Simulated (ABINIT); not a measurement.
# TaO3 (Pm-3m) in ABINIT: settings compared

One crystal, TaO3, is run at these levels: PBEsol, LDA; tasks: band structure, equation of state.

All numbers are computed with ABINIT 10.8.3 (patched build); they aren't measurements. Logs are shortened: lines on timing, memory, paths and dates and some standing lists are left out, and cuts for length are marked. The log counts tension as positive stress, the text compression.

### 1 Starting point

Symmetry: Pm-3m, No. 221, cubic system. Conventional cell: a = 3.960 Å, b = 3.960 Å, c = 3.960 Å, α = 90.00°, β = 90.00°, γ = 90.00°. Ta (site symmetry m-3m) has 6 O at 1.98 Å as nearest neighbours. O (site symmetry 4/mmm) is surrounded by 2 Ta at 1.98 Å.

The cell comes from a database or a generator and needn't be the stable form of this composition.

### 2 Band structure, PBEsol

run.abi

```
ndtset 2

pp_dirpath "./"
pseudos "Ta.upf, O.upf"

acell 3*1.0 Angstrom
rprim
     3.9603443700     0.0000000000     0.0000000000
     0.0000000000     3.9603443700     0.0000000000
     0.0000000000     0.0000000000     3.9603443700
ntypat 2
znucl 73 8
natom 4
typat 1 2 2 2
xred
     0.5000000000     0.5000000000     0.5000000000
     0.5000000000     0.0000000000     0.5000000000
     0.5000000000     0.5000000000     0.0000000000
     0.0000000000     0.5000000000     0.5000000000

ecut 1142.878222 eV

ixc -116133

occopt 3
tsmear 0.00183747

nstep 100

iomode 3
prtwf 0
prteig 0
prtebands 0
enunit 1
prtden1 1

kptopt1 1
ngkpt1 7 7 7
nshiftk1 1
shiftk1 0.0 0.0 0.0
nband1 20
tolvrs1 1.0e-10

iscf2 -2
getden2 1
nband2 26
nbdbuf2 4
tolwfr2 1.0e-11
kptopt2 -5
ndivsm2 6
prteig2 1
prtvol2 -3
kptbounds2
     0.0000000000     0.0000000000     0.0000000000
     0.0000000000     0.5000000000     0.0000000000
     0.5000000000     0.5000000000     0.0000000000
     0.0000000000     0.0000000000     0.0000000000
     0.5000000000     0.5000000000     0.5000000000
     0.0000000000     0.5000000000     0.0000000000
```

Potentials or basis: PseudoDojo NC SR PBEsol v0.4.1 standard.

Run with:

```sh
mpirun --bind-to none -np 4 abinit run.abi > log 2>&1
```

run.abo:

```text
.Version 10.8.3 of ABINIT
 DATASET    1 : space group Pm -3 m (#221); Bravais cP (primitive cubic)
================================================================================
 Values of the parameters that define the memory need for DATASET  1.
     intxc =       0    ionmov =       0      iscf =       7    lmnmax =       8
     lnmax =       8     mgfft =      45  mpssoang =       4    mqgrid =    3001
     natom =       4  nloc_mem =       1    nspden =       1   nspinor =       1
    nsppol =       1      nsym =      48    n1xccc =    2501    ntypat =       2
    occopt =       3   xclevel =       2
       mpw =        5487          nfft =       91125          nkpt =          20
================================================================================
================================================================================

 DATASET    2 : space group Pm -3 m (#221); Bravais cP (primitive cubic)
================================================================================
 Values of the parameters that define the memory need for DATASET  2.
     intxc =       0    ionmov =       0      iscf =      -2    lmnmax =       8
     lnmax =       8     mgfft =      45  mpssoang =       4    mqgrid =    3001
     natom =       4  nloc_mem =       1    nspden =       1   nspinor =       1
    nsppol =       1      nsym =      48    n1xccc =    2501    ntypat =       2
    occopt =       3   xclevel =       2
       mpw =        5486          nfft =       91125          nkpt =          39
================================================================================
================================================================================

--------------------------------------------------------------------------------
------------- Echo of variables that govern the present computation ------------
--------------------------------------------------------------------------------
 -outvars: echo values of preprocessed input variables --------
            acell      1.8897261259E+00  1.8897261259E+00  1.8897261259E+00 Bohr
              amu      1.80947900E+02  1.59994000E+01
             ecut      4.20000000E+01 Hartree
           enunit           1
           getden1          0
           getden2          1
             iscf1          7
             iscf2         -2
              ixc     -116133
           jdtset        1    2
           kptopt1          1
           kptopt2         -5
         kptrlatt        7    0    0      0    7    0      0    0    7
          kptrlen1     5.23877636E+01
          kptrlen2     3.00000000E+01
            natom           4
            nband1         20
            nband2         26
           nbdbuf1          0
           nbdbuf2          4
           ndtset           2
           ndivsm1          0
           ndivsm2          6
            ngfft          45      45      45
             nkpt1         20
             nkpt2         39
            nstep         100
             nsym          48
           ntypat           2
           occopt           3
        prtebands           0
           prteig1          0
           prteig2          1
           prtvol1          0
           prtvol2         -3
            prtwf           0
            rprim      3.9603443700E+00  0.0000000000E+00  0.0000000000E+00
                       0.0000000000E+00  3.9603443700E+00  0.0000000000E+00
                       0.0000000000E+00  0.0000000000E+00  3.9603443700E+00
           shiftk1     0.00000000E+00  0.00000000E+00  0.00000000E+00
           shiftk2     5.00000000E-01  5.00000000E-01  5.00000000E-01
          spgroup         221
           tolvrs1     1.00000000E-10
           tolvrs2     0.00000000E+00
           tolwfr1     0.00000000E+00
           tolwfr2     1.00000000E-11
           tsmear      1.83747000E-03 Hartree
            typat      1  2  2  2
           xangst      1.9801721850E+00  1.9801721850E+00  1.9801721850E+00
                       1.9801721850E+00  0.0000000000E+00  1.9801721850E+00
                       1.9801721850E+00  1.9801721850E+00  0.0000000000E+00
                       0.0000000000E+00  1.9801721850E+00  1.9801721850E+00
            xcart      3.7419831118E+00  3.7419831118E+00  3.7419831118E+00
[... 226 lines left out ...]
  9.26E-12  6.76E-12  3.06E-12  2.43E-12  2.37E-12  3.08E-12  7.20E-12  9.40E-12
  9.52E-12  2.71E-12  2.83E-12  4.64E-12  8.90E-12  8.94E-12  2.69E-10  4.06E-09
[... 362 lines left out ...]
 -5.2693E-01 -1.4942E-01 -4.7662E-02 -4.3631E-02 -2.7994E-02 -2.6664E-02
 -9.8249E-03  1.5316E-02  1.6036E-02  2.2703E-02  1.6255E-01  2.4933E-01
  2.4992E-01  3.2551E-01  3.8280E-01  3.9918E-01  4.7543E-01  6.2059E-01
  6.4020E-01  6.4109E-01
 Non-SCF case, kpt   39 (  0.00000  0.50000  0.00000), residuals and eigenvalues=
  7.84E-12  4.39E-12  4.25E-12  3.73E-12  2.67E-12  3.24E-12  4.03E-12  4.29E-12
  8.09E-12  2.32E-12  5.40E-12  5.55E-12  1.81E-12  2.98E-12  4.35E-12  4.42E-12
  2.32E-12  3.66E-12  4.66E-12  2.85E-12  6.80E-12  8.73E-12  2.35E-10  8.59E-06
  2.74E-04  3.92E-05
 -2.4215E+00 -1.1943E+00 -1.1906E+00 -1.1906E+00 -5.7976E-01 -5.6278E-01
 -5.2699E-01 -1.4947E-01 -3.8954E-02 -3.8954E-02 -2.2820E-02 -2.2820E-02
 -1.9257E-02  1.1189E-02  2.4738E-02  2.4738E-02  1.5430E-01  2.4810E-01
  2.4810E-01  3.1605E-01  3.7619E-01  3.9738E-01  4.7276E-01  6.2821E-01
  6.4497E-01  6.6766E-01

--- !ResultsGS
iteration_state: {dtset: 2, }
comment   : Summary of ground state results
lattice_vectors:
- [  7.4839662,   0.0000000,   0.0000000, ]
- [  0.0000000,   7.4839662,   0.0000000, ]
- [  0.0000000,   0.0000000,   7.4839662, ]
lattice_lengths: [   7.48397,    7.48397,    7.48397, ]
lattice_angles: [ 90.000,  90.000,  90.000, ] # degrees, (23, 13, 12)
lattice_volume:   4.1917508E+02
convergence: {deltae:  0.000E+00, res2:  0.000E+00, residm:  9.995E-12, diffor:  0.000E+00, }
etotal    :  -1.14625587E+02
entropy   :   0.00000000E+00
fermie    :   4.21129970E-02
cartesian_stress_tensor: null
pressure_GPa: null
xred      :
- [  5.0000E-01,   5.0000E-01,   5.0000E-01, Ta]
- [  5.0000E-01,   0.0000E+00,   5.0000E-01,  O]
- [  5.0000E-01,   5.0000E-01,   0.0000E+00,  O]
- [  0.0000E+00,   5.0000E-01,   5.0000E-01,  O]
cartesian_forces: null
force_length_stats: {min: null, max: null, mean: null, }
...

 Integrated electronic density in atomic spheres:
 ------------------------------------------------
 Atom  Sphere_radius  Integrated_density
    1        2.00000          9.04876530
    2        2.00000          6.16425927
    3        2.00000          6.16425927
    4        2.00000          6.16425927
================================================================================

 ----iterations are completed or convergence reached----

 Mean square residual over all n,k,spin=   49.566E-13; max=  99.952E-13
 reduced coordinates (array xred) for    4 atoms
       0.500000000000      0.500000000000      0.500000000000
       0.500000000000      0.000000000000      0.500000000000
       0.500000000000      0.500000000000      0.000000000000
       0.000000000000      0.500000000000      0.500000000000

 cartesian coordinates (angstrom) at end:
    1      1.98017218500000     1.98017218500000     1.98017218500000
    2      1.98017218500000     0.00000000000000     1.98017218500000
    3      1.98017218500000     1.98017218500000     0.00000000000000
    4      0.00000000000000     1.98017218500000     1.98017218500000
 length scales=  1.889726125908  1.889726125908  1.889726125908 bohr
              =  1.000000000000  1.000000000000  1.000000000000 angstroms
 Eigenvalues (   eV  ) for nkpt=  39  k points:
 kpt#   1, nband= 26, wtk=  1.00000, kpt=  0.0000  0.0000  0.0000 (reduced coord)
 -65.89169  -32.40116  -32.40116  -32.40116  -16.02320  -15.33005  -15.33005   -0.99297
  -0.99297   -0.99297    0.53912    0.53912    0.53912    0.71774    0.71774    0.71774
   4.13498    4.13498    4.13498    8.05628    8.57396    8.57396   15.39586   15.43979
  15.43979   17.41701
 kpt#   2, nband= 26, wtk=  1.00000, kpt=  0.0000  0.0833  0.0000 (reduced coord)
 -65.89165  -32.40781  -32.40091  -32.40091  -15.99210  -15.32898  -15.28913   -1.14926
  -0.99367   -0.99367    0.44081    0.44081    0.50914    0.52291    0.68737    0.68737
   4.13918    4.34235    4.34235    8.16441    8.57584    8.87838   15.10708   15.49096
  15.53248   17.41668
 kpt#   3, nband= 26, wtk=  1.00000, kpt=  0.0000  0.1667  0.0000 (reduced coord)
 -65.89154  -32.42593  -32.40024  -32.40024  -15.92133  -15.32607  -15.15677   -1.65830
  -0.99673   -0.99673    0.11475    0.16092    0.16092    0.47897    0.67021    0.67021
   4.15072    4.86277    4.86277    8.44347    8.58087    9.61665   14.47754   15.74585
  15.79542   17.40700
 kpt#   4, nband= 26, wtk=  1.00000, kpt=  0.0000  0.2500  0.0000 (reduced coord)
 -65.89139  -32.45049  -32.39933  -32.39933  -15.85325  -15.32209  -14.93025   -2.45036
[... 164 lines left out ...]
 -65.89090  -32.49782  -32.41153  -32.41135  -15.58846  -15.18226  -14.33321   -4.06190
  -1.65289   -1.47376   -1.14162   -1.08912   -0.14003    0.14218    0.57356    0.65912
   4.97112    6.88847    6.94464    9.54889   10.90599   10.99545   13.13850   16.26487
  16.55986   17.33477
 kpt#  38, nband= 26, wtk=  1.00000, kpt=  0.0625  0.5000  0.0625 (reduced coord)
 -65.89103  -32.49869  -32.40116  -32.40111  -15.72799  -15.28030  -14.33843   -4.06585
  -1.29695   -1.18725   -0.76176   -0.72557   -0.26735    0.41677    0.43636    0.61779
   4.42312    6.78464    6.80058    8.85746   10.41644   10.86212   12.93704   16.88707
  17.42082   17.44508
 kpt#  39, nband= 26, wtk=  1.00000, kpt=  0.0000  0.5000  0.0000 (reduced coord)
 -65.89108  -32.49900  -32.39750  -32.39750  -15.77601  -15.31411  -14.34026   -4.06723
  -1.05998   -1.05998   -0.62097   -0.62097   -0.52401    0.30447    0.67317    0.67317
   4.19861    6.75114    6.75114    8.60024   10.23670   10.81332   12.86448   17.09452
  17.55044   18.16790

== END DATASET(S) ==============================================================
================================================================================

 -outvars: echo values of variables after computation  --------
            acell      1.8897261259E+00  1.8897261259E+00  1.8897261259E+00 Bohr
           etotal1    -1.1462558737E+02
            fcart1    -0.0000000000E+00 -0.0000000000E+00 -0.0000000000E+00
                      -0.0000000000E+00 -0.0000000000E+00 -0.0000000000E+00
                      -0.0000000000E+00 -0.0000000000E+00 -0.0000000000E+00
                      -0.0000000000E+00 -0.0000000000E+00 -0.0000000000E+00
            rprim      3.9603443700E+00  0.0000000000E+00  0.0000000000E+00
                       0.0000000000E+00  3.9603443700E+00  0.0000000000E+00
                       0.0000000000E+00  0.0000000000E+00  3.9603443700E+00
           strten1     2.2313094934E-04  2.2313094934E-04  2.2313094934E-04
                       0.0000000000E+00  0.0000000000E+00  0.0000000000E+00
           xangst      1.9801721850E+00  1.9801721850E+00  1.9801721850E+00
                       1.9801721850E+00  0.0000000000E+00  1.9801721850E+00
                       1.9801721850E+00  1.9801721850E+00  0.0000000000E+00
                       0.0000000000E+00  1.9801721850E+00  1.9801721850E+00
             xred      5.0000000000E-01  5.0000000000E-01  5.0000000000E-01
                       5.0000000000E-01  0.0000000000E+00  5.0000000000E-01
                       5.0000000000E-01  5.0000000000E-01  0.0000000000E+00
                       0.0000000000E+00  5.0000000000E-01  5.0000000000E-01
 Calculation completed.
```

Run time: 58 s. Hardware: 4 MPI ranks of Arm Neoverse V1, shared host; peak memory 0.4 GiB.

What came out:

| Property | Result |
| --- | --- |
| Free energy | -3119.1211 eV |
| Pressure | -6.6 GPa |
| Band gap on the k mesh | none (metal or under the smearing width) |
| Valence electrons inside the program's atomic spheres | Ta 9.05; O 6.16 |

Levels at the corners of the path, in eV from the Fermi level:
```
point  band 13  band 14  band 15  band 16  band 17  band 18  band 19  band 20
    Γ    -0.61    -0.43    -0.43    -0.43     2.99     2.99     2.99     6.91
    X    -1.67    -0.84    -0.47    -0.47     3.05     5.61     5.61     7.45
    M    -1.35    -1.21    -1.21     0.35     5.65     5.65     7.07     8.50
    Γ    -0.61    -0.43    -0.43    -0.43     2.99     2.99     2.99     6.91
    R    -3.87     0.35     0.35     0.35     7.10     7.10     7.10     9.66
    X    -1.67    -0.84    -0.47    -0.47     3.05     5.61     5.61     7.45
```

Caveat: spin-orbit coupling is left out, which moves the levels of the heavy elements; an odd number of electrons without spin polarisation forces a metal; a magnetic or distorted state may lie lower.

### 3 Band structure, LDA

Edit run.abi of step 2 so:

```diff
@@ -3,3 +3,3 @@
 pp_dirpath "./"
-pseudos "Ta.upf, O.upf"
+pseudos "Ta.LDA_PW-JTH.xml, O.LDA_PW-JTH.xml"
 
@@ -20,5 +20,6 @@
 
-ecut 1142.878222 eV
+ecut 625.861884 eV
+pawecutdg 45.0
 
-ixc -116133
+ixc 7
 
@@ -41,3 +42,3 @@
 nband1 20
-tolvrs1 1.0e-10
+tolvrs1 1.0e-9
```

Potentials or basis: JTH PAW LDA v2.0.

Run with:

```sh
mpirun --bind-to none -np 4 abinit run.abi > log 2>&1
```

It took 24 s on 4 MPI ranks of Arm Neoverse V1, shared host; peak memory 0.44 GiB.

Results (log left out):

```
Free energy            : -2932.7859 eV
Pressure               : -10.2 GPa
Band gap on the k mesh : none (metal or under the smearing width)
```

Levels at the corners of the path, in eV from the Fermi level:
```
point  band 12  band 13  band 14  band 15  band 16  band 17  band 18  band 19  band 20  band 21
    Γ    -0.61    -0.61    -0.42    -0.42    -0.42     2.87     2.87     2.87     6.63     7.39
    X    -1.77    -1.71    -0.86    -0.47    -0.47     2.93     5.52     5.52     7.42     8.99
    M    -2.20    -1.34    -1.24    -1.24     0.35     5.56     5.56     6.98     8.46    10.53
    Γ    -0.61    -0.61    -0.42    -0.42    -0.42     2.87     2.87     2.87     6.63     7.39
    R    -3.92    -3.92     0.36     0.36     0.36     7.01     7.01     7.01     9.25    13.29
    X    -1.77    -1.71    -0.86    -0.47    -0.47     2.93     5.52     5.52     7.42     8.99
```

Caveat: spin-orbit coupling is left out, which moves the levels of the heavy elements; an odd number of electrons without spin polarisation forces a metal; a magnetic or distorted state may lie lower; the atomic spheres overlap.

### 4 Equation of state, LDA

run.abi

```
ndtset 7
scalecart1 3*0.9795861087
scalecart2 3*0.9864848297
scalecart3 3*0.9932883884
scalecart4 3*1.0000000000
scalecart5 3*1.0066227096
scalecart6 3*1.0131594038
scalecart7 3*1.0196128224

pp_dirpath "./"
pseudos "Ta.LDA_PW-JTH.xml, O.LDA_PW-JTH.xml"

acell 3*1.0 Angstrom
rprim
     3.9603443700     0.0000000000     0.0000000000
     0.0000000000     3.9603443700     0.0000000000
     0.0000000000     0.0000000000     3.9603443700
ntypat 2
znucl 73 8
natom 4
typat 1 2 2 2
xred
     0.5000000000     0.5000000000     0.5000000000
     0.5000000000     0.0000000000     0.5000000000
     0.5000000000     0.5000000000     0.0000000000
     0.0000000000     0.5000000000     0.5000000000

ecut 625.861884 eV
pawecutdg 45.0
pawovlp 30

kptopt 1
ngkpt 7 7 7
nshiftk 1
shiftk 0.0 0.0 0.0

ixc 7

nband 20
occopt 3
tsmear 0.00183747

nstep 100
tolvrs 1.0e-9

iomode 3
prtwf 0
prtden 0
prteig 0
prtebands 0
enunit 1
```

Run with:

```sh
mpirun --bind-to none -np 4 abinit run.abi > log 2>&1
```

Run time: 74 s. Hardware: 4 MPI ranks of Arm Neoverse V1, shared host; peak memory 0.52 GiB.

The run converged. Its results:

```
Equilibrium volume                      : 14.74 Å³/atom
Bulk modulus                            : 212 GPa
Pressure derivative of the bulk modulus : 4.5
```

Energy against volume, from the lowest point:
| volume (Å³/atom) | energy (meV/atom) |
| --- | --- |
| 14.597 | 0.00 |
| 14.908 | 0.36 |
| 15.218 | 8.83 |
| 15.529 | 24.61 |
| 15.839 | 46.83 |
| 16.150 | 74.81 |
| 16.461 | 107.94 |

Caveat: pressures at fixed basis lie under the slope of the energies; the atomic spheres overlap.

### 5 For comparison

An earlier run on the cell as given: functional PBEsol; potentials or basis PseudoDojo NC SR PBEsol v0.4.1 standard; cutoff 1143 eV; k mesh 7 × 7 × 7; occupations fermi-dirac, width 0.05 eV; no spin polarisation.

* Pressure: -6.6 GPa
* Band gap on the k mesh: none (metal or under the smearing width)
* Valence electrons inside the program's atomic spheres: Ta 9.05; O 6.16

### 6 Overview

```csv
task,level,potentials or basis,cutoff (eV),fine-grid cutoff,gap on the mesh (eV),pressure (GPa)
band structure,PBEsol,PseudoDojo NC SR PBEsol v0.4.1 standard,1143,-,none,-6.6
band structure,LDA,JTH PAW LDA v2.0,626,1224.51 eV,none,-10.2
equation of state,LDA,JTH PAW LDA v2.0,626,1224.51 eV,-,-
single point,PBEsol,PseudoDojo NC SR PBEsol v0.4.1 standard,1143,-,none,-6.6
```


Caveats: an odd number of electrons without spin polarisation forces a metal (some runs); a magnetic or distorted state may lie lower (some runs); spin-orbit coupling is left out, which moves the levels of the heavy elements (some runs); the atomic spheres overlap (some runs); pressures at fixed basis lie under the slope of the energies (some runs).

Absolute energies hang on the potentials; compare differences alone.
